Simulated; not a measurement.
**GeO₂ (singlet): one geometry, many settings**

Aim: run GeO₂ (singlet) at one geometry under a spread of methods and options, and see what each costs and gives.

The runs use an electronic-structure code, Gaussian basis; the settings change from run to run.

37 further runs of the same task are left out: 15 for a known fault of the program, 6 that didn't finish, 16 set aside as unsound or not needed.

## 1. The system

The geometry is a PBE0/def2-TZVP stationary point (not a proven minimum) of the parent state, kept for this charge and spin. No spin-orbit coupling is included. The filled d shell of Ge may be among the frozen orbitals whatever the setting's name suggests; the logs give the count.

3 atoms, charge 0, spin multiplicity 1.

Atoms are counted from 1 here; the program's logs count them from 0.

Bond lengths: Ge1–O2 1.861 Å, O2–O3 1.325 Å. Angles: Ge1–O2–O3 112.0°.

## 2. BCCD(T) on UHF/6-31G

The input, in.yaml:

```yaml
crystal:
  periodic: [false, false, false]
  atoms:
    - {symbol: Ge, position_ang: [0.000000, -0.045686, 0.670336]}
    - {symbol: O, position_ang: [0.000000, 0.594971, -1.077299]}
    - {symbol: O, position_ang: [0.000000, -0.387547, -1.966143]}
basis:
  gaussian: {orbitals: 6-31G}
magnetization: {spin_polarized: true, initial_magnetization: 0}
correlation: {method: bccd_t, electrons: outside_noble_gas}
scf: {omitted_lower_state_checks: [cluster_reference]}
output: {forces: true}
```

Run with:

```sh
> dft run in.yaml --threads 1 --pin off --events-out ev --progress --plain --max-ram 2393MiB
```

The program printed, shortened:

```text
Functional definition: HF
  name "HF"
  cite "Fock, Z. Phys. 61, 126 (1930) doi:10.1007/BF01340294"
  parent pbe
[...]
406 factors; integrals over basis functions are off by at most 5.8e-4 eV
[...]
mean field -60533.39605620 eV, -2224.5612740559 hartree, gradient 2.7e-6 eV, S^2 1.013067; 21 other end points of the search recorded, 0 dependent functions left out
16 core orbitals not correlated: weight in the atoms' cores, before any rotation towards them, 0.968 or more for the frozen orbitals, at most 0.041 for the correlated occupied ones
reference -60533.39605620 eV, -2224.5612740559 hartree; 8, 8 occupied and 23, 23 virtual orbitals, 406 factors
second order -6.89453545 eV of doubles, -0.00000000 eV of singles
cycle   1  -6.84111737 eV  change    5.3e-2 eV  update   1.1e-1
[...]
cycle  31  -7.28284385 eV  change   -3.8e-8 eV  update   3.8e-8
perturbative correction -0.25387459 eV, -0.0093297191 hartree
[...]
Total energy: -60540.93277464 eV, -2224.8382433500 hartree
Atom 0 at     0.000000    -0.045686     0.670336 Å, force     0.000000    -0.201735     1.313181 eV/Å
Atom 1 at     0.000000     0.594971    -1.077299 Å, force     0.000000     3.498899     2.167066 eV/Å
Atom 2 at     0.000000    -0.387547    -1.966143 Å, force    -0.000000    -3.297164    -3.480247 eV/Å
Dipole moment:    -0.000000    -0.093692     0.637381 e Å
Checks for a lower state left out: cluster_reference
```

Wall time 15 s (1 thread of Arm Neoverse V1, shared host).

From the report: ⟨S²⟩ of the determinant 1.013 (pure singlet: 0.00); correlation -7.5367 eV; largest double amplitude 0.06. The determinant is far from a pure spin state, so its energy mixes those of several spin states (harmless only where they are near-degenerate, as at dissociation).

## 3. HF/cc-pVDZ

The input, in.yaml:

```yaml
crystal:
  periodic: [false, false, false]
  atoms:
    - {symbol: Ge, position_ang: [0.000000, -0.045686, 0.670336]}
    - {symbol: O, position_ang: [0.000000, 0.594971, -1.077299]}
    - {symbol: O, position_ang: [0.000000, -0.387547, -1.966143]}
basis:
  gaussian: {orbitals: cc-pVDZ}
magnetization: {spin_polarized: true, initial_magnetization: 0}
hamiltonian: {xc: hf}
scf: {lower_state_search: full}
output: {forces: true, orbitals: {seedname: orbitals}}
```

Launched as before.

The program printed, shortened:

```text
Functional definition: HF
  name "HF"
  cite "Fock, Z. Phys. 61, 126 (1930) doi:10.1007/BF01340294"
  parent pbe
[...]
592 factors; integrals over basis functions are off by at most 7.9e-4 eV
[...]
mean field -60543.37690748 eV, -2224.9280635749 hartree, gradient 1.9e-7 eV, S^2 1.023048; 11 other end points of the search recorded, 0 dependent functions left out
[...]
reference -60543.37690748 eV, -2224.9280635749 hartree; 24, 24 occupied and 31, 31 virtual orbitals, 592 factors
Total energy: -60543.37690748 eV, -2224.9280635749 hartree
Atom 0 at     0.000000    -0.045686     0.670336 Å, force     0.000000     0.171335    -0.157644 eV/Å
Atom 1 at     0.000000     0.594971    -1.077299 Å, force    -0.000000    -0.359093     0.189752 eV/Å
Atom 2 at     0.000000    -0.387547    -1.966143 Å, force     0.000000     0.187758    -0.032107 eV/Å
Dipole moment:    -0.000000    -0.125037     0.545743 e Å
```

It took 9 s on 1 thread of Arm Neoverse V1, shared host.

From the report: ⟨S²⟩ of the determinant 1.023 (pure singlet: 0.00). The determinant is far from a pure spin state, so its energy mixes those of several spin states (harmless only where they are near-degenerate, as at dissociation).

## 4. MP2 on RHF/cc-pVDZ

The input, in.yaml:

```yaml
crystal:
  periodic: [false, false, false]
  atoms:
    - {symbol: Ge, position_ang: [0.000000, -0.045686, 0.670336]}
    - {symbol: O, position_ang: [0.000000, 0.594971, -1.077299]}
    - {symbol: O, position_ang: [0.000000, -0.387547, -1.966143]}
basis:
  gaussian: {orbitals: cc-pVDZ, fitting: {mean_field: def2-universal-jkfit}}
magnetization: {spin_polarized: false}
correlation: {method: mp2, electrons: outside_noble_gas}
scf: {lower_state_search: off}
```

The command is unchanged.

The program printed, shortened:

```text
Functional definition: HF
  name "HF"
  cite "Fock, Z. Phys. 61, 126 (1930) doi:10.1007/BF01340294"
  parent pbe
[...]
420 factors; integrals over basis functions are off by at most 8.6e-2 eV
[...]
mean field -60540.97579955 eV, -2224.8398244863 hartree, gradient 2.8e-6 eV, S^2 0.000000; 0 other end points of the search recorded, 0 dependent functions left out
16 core orbitals not correlated: weight in the atoms' cores, before any rotation towards them, 0.996 or more for the frozen orbitals, at most 0.004 for the correlated occupied ones
reference -60540.97579955 eV, -2224.8398244863 hartree; 8, 8 occupied and 31, 31 virtual orbitals, 420 factors
second order -13.14361001 eV of doubles, -0.00000000 eV of singles
Total energy: -60554.11940957 eV, -2225.3228432452 hartree
Checks for a lower state left out: stability, starts, cluster_reference, orbital_swaps, neighbouring_geometries, increment
```

Run time: 0.27 s. Hardware: 1 thread of Arm Neoverse V1, shared host.

## 5. CISD/cc-pVDZ

The input, in.yaml:

```yaml
crystal:
  periodic: [false, false, false]
  atoms:
    - {symbol: Ge, position_ang: [0.000000, -0.045686, 0.670336]}
    - {symbol: O, position_ang: [0.000000, 0.594971, -1.077299]}
    - {symbol: O, position_ang: [0.000000, -0.387547, -1.966143]}
basis:
  gaussian: {orbitals: cc-pVDZ}
correlation: {active_space: {ras: {orbitals: [13, 0, 31], electrons: 26, max_holes: 2, max_particles: 2}, fixed_orbitals: true}}
output: {forces: true}
```

Same command.

The program printed, shortened:

```text
Functional definition: HF
  name "HF"
  cite "Fock, Z. Phys. 61, 126 (1930) doi:10.1007/BF01340294"
  parent pbe
[...]
592 factors; integrals over basis functions are off by at most 7.9e-4 eV
[...]
mean field -60540.98005302 eV, -2224.8399807982 hartree, gradient 5.2e-6 eV, S^2 0.000000; 7 other end points of the search recorded, 0 dependent functions left out
reference -60540.98005302 eV, -2224.8399807982 hartree; 24, 24 occupied and 31, 31 virtual orbitals, 592 factors
state -60552.87066903 eV, -2225.2769528769 hartree
[...]
Total energy: -60552.87066903 eV, -2225.2769528769 hartree
Atom 0 at     0.000000    -0.045686     0.670336 Å, force     0.000000     0.547689    -2.260973 eV/Å
Atom 1 at     0.000000     0.594971    -1.077299 Å, force    -0.000000    -0.320998     1.965964 eV/Å
Atom 2 at     0.000000    -0.387547    -1.966143 Å, force     0.000000    -0.226691     0.295009 eV/Å
Dipole moment:     0.000000     0.037710     1.025609 e Å
```

Run time: 14 s. Hardware: 1 thread of Arm Neoverse V1, shared host.

From the report: 119,716 determinants.

## 6. BCCD on RHF/cc-pVDZ

Changes to in.yaml since step 5:

```diff
@@ -8,3 +8,3 @@
   gaussian: {orbitals: cc-pVDZ}
-correlation: {active_space: {ras: {orbitals: [13, 0, 31], electrons: 26, max_holes: 2, max_particles: 2}, fixed_orbitals: true}}
-output: {forces: true}
+magnetization: {spin_polarized: false}
+correlation: {method: bccd, electrons: valence}
```

The command is unchanged.

The program printed, shortened:

```text
Functional definition: HF
  name "HF"
  cite "Fock, Z. Phys. 61, 126 (1930) doi:10.1007/BF01340294"
  parent pbe
[...]
592 factors; integrals over basis functions are off by at most 7.9e-4 eV
[...]
mean field -60540.98005302 eV, -2224.8399807982 hartree, gradient 5.2e-6 eV, S^2 0.000000; 7 other end points of the search recorded, 0 dependent functions left out; unrestricted orbitals would lower it
[...]
determinant -60540.98005302 eV, -2224.8399807982 hartree, with singles and doubles -60554.68595237 eV, -2225.3436633092 hartree
determinant -60536.82613245 eV, -2224.6873270330 hartree, with singles and doubles -60550.39504923 eV, -2225.1859755273 hartree
determinant -60535.98429931 eV, -2224.6563902358 hartree, with singles and doubles -60549.53939635 eV, -2225.1545308639 hartree
unrestricted determinant -60543.37690748 eV, -2224.9280635749 hartree, S^2 1.0230
11 core orbitals not correlated: weight in the atoms' cores, before any rotation towards them, 1.000 or more for the frozen orbitals, at most 0.000 for the correlated occupied ones
reference -60540.98005302 eV, -2224.8399807982 hartree; 13, 13 occupied and 31, 31 virtual orbitals, 592 factors
second order -13.56640301 eV of doubles, -0.00000000 eV of singles
cycle   1  -13.12993729 eV  change    5.8e-1 eV  update   1.7e-1
[...]
cycle  17  -13.60453140 eV  change   -1.0e-5 eV  update   1.1e-5
WARN: the results are in doubt because among natural orbitals full CI differs from the method by -0.298 eV
Total energy: -60554.58458442 eV, -2225.3399381058 hartree
In doubt: among natural orbitals full CI differs from the method by -0.298 eV
```

Wall time 15 s (1 thread of Arm Neoverse V1, shared host).

From the report: correlation -13.6045 eV; largest double amplitude 0.25. The program marks this result as in doubt; its last lines say why.

## 7. BCCD on UHF/6-31G

Changes to in.yaml since step 6:

```diff
@@ -7,4 +7,5 @@
 basis:
-  gaussian: {orbitals: cc-pVDZ}
-magnetization: {spin_polarized: false}
-correlation: {method: bccd, electrons: valence}
+  gaussian: {orbitals: 6-31G, fitting: {mean_field: def2-universal-jkfit}}
+magnetization: {spin_polarized: true, initial_magnetization: 0}
+hamiltonian: {pseudopotentials: {relativity: none}}
+correlation: {method: bccd, electrons: outside_noble_gas}
```

The command is unchanged.

The program printed, shortened:

```text
Functional definition: HF
  name "HF"
  cite "Fock, Z. Phys. 61, 126 (1930) doi:10.1007/BF01340294"
  parent pbe
[...]
420 factors; integrals over basis functions are off by at most 2.8e-3 eV
[...]
mean field -60533.39177827 eV, -2224.5611168446 hartree, gradient 2.1e-6 eV, S^2 1.013066; 23 other end points of the search recorded, 0 dependent functions left out
determinant -60533.39177827 eV, -2224.5611168446 hartree, with singles and doubles -60540.72849462 eV, -2224.8307361975 hartree
determinant -60533.19528696 eV, -2224.5538959223 hartree, with singles and doubles -60540.52326545 eV, -2224.8231941648 hartree
determinant -60533.17577984 eV, -2224.5531790489 hartree, with singles and doubles -60540.70466874 eV, -2224.8298606127 hartree
determinant -60532.82168392 eV, -2224.5401662638 hartree, with singles and doubles -60539.98475805 eV, -2224.8034043827 hartree
[...]
determinant -60533.19528696 eV, -2224.5538959223 hartree, with singles and doubles -60540.55023116 eV, -2224.8241851364 hartree
determinant -60533.17577984 eV, -2224.5531790489 hartree, with singles and doubles -60540.75421900 eV, -2224.8316815513 hartree
determinant -60531.13138530 eV, -2224.4780489352 hartree, with singles and doubles -60540.46719922 eV, -2224.8211337687 hartree
determinant -60531.08760039 eV, -2224.4764398694 hartree, with singles and doubles -60540.34415987 eV, -2224.8166121560 hartree
16 core orbitals not correlated: weight in the atoms' cores, before any rotation towards them, 0.968 or more for the frozen orbitals, at most 0.041 for the correlated occupied ones
reference -60533.39177827 eV, -2224.5611168446 hartree; 8, 8 occupied and 23, 23 virtual orbitals, 420 factors
second order -6.89451251 eV of doubles, -0.00000000 eV of singles
cycle   1  -7.26736492 eV  change    7.3e-2 eV  update   2.4e-2
[...]
cycle  12  -7.28293179 eV  change    3.6e-6 eV  update   1.9e-5
Total energy: -60540.67471006 eV, -2224.8287596515 hartree
```

It took 33 s on 1 thread of Arm Neoverse V1, shared host.

From the report: ⟨S²⟩ of the determinant 1.013 (pure singlet: 0.00); correlation -7.2829 eV; largest double amplitude 0.06. The determinant is far from a pure spin state, so its energy mixes those of several spin states (harmless only where they are near-degenerate, as at dissociation).

## 8. The runs in one table

 † marks a result that the program doubts.

```tsv
level	correlated	functions	energy (eV)	time
BCCD(T) on UHF/6-31G	outside noble gas	47	-60540.9328	15 s
HF/cc-pVDZ		55	-60543.3769	9 s
MP2 on RHF/cc-pVDZ	outside noble gas	55	-60554.1194	0.27 s
CISD/cc-pVDZ	valence	55	-60552.8707	14 s
BCCD on RHF/cc-pVDZ †	valence	55	-60554.5846	15 s
BCCD on UHF/6-31G	outside noble gas	47	-60540.6747	33 s
```

## 9. Outcome

| quantity | value |
| --- | --- |
| runs | 6 |
| quickest | MP2 on RHF/cc-pVDZ, 0.27 s |
| slowest | BCCD on UHF/6-31G, 33 s |

Total energies in different bases, with other cores or another treatment of relativity can't be set against each other. BCCD on UHF/6-31G took 120 times as long as MP2 on RHF/cc-pVDZ; the jobs differ in more than the method.
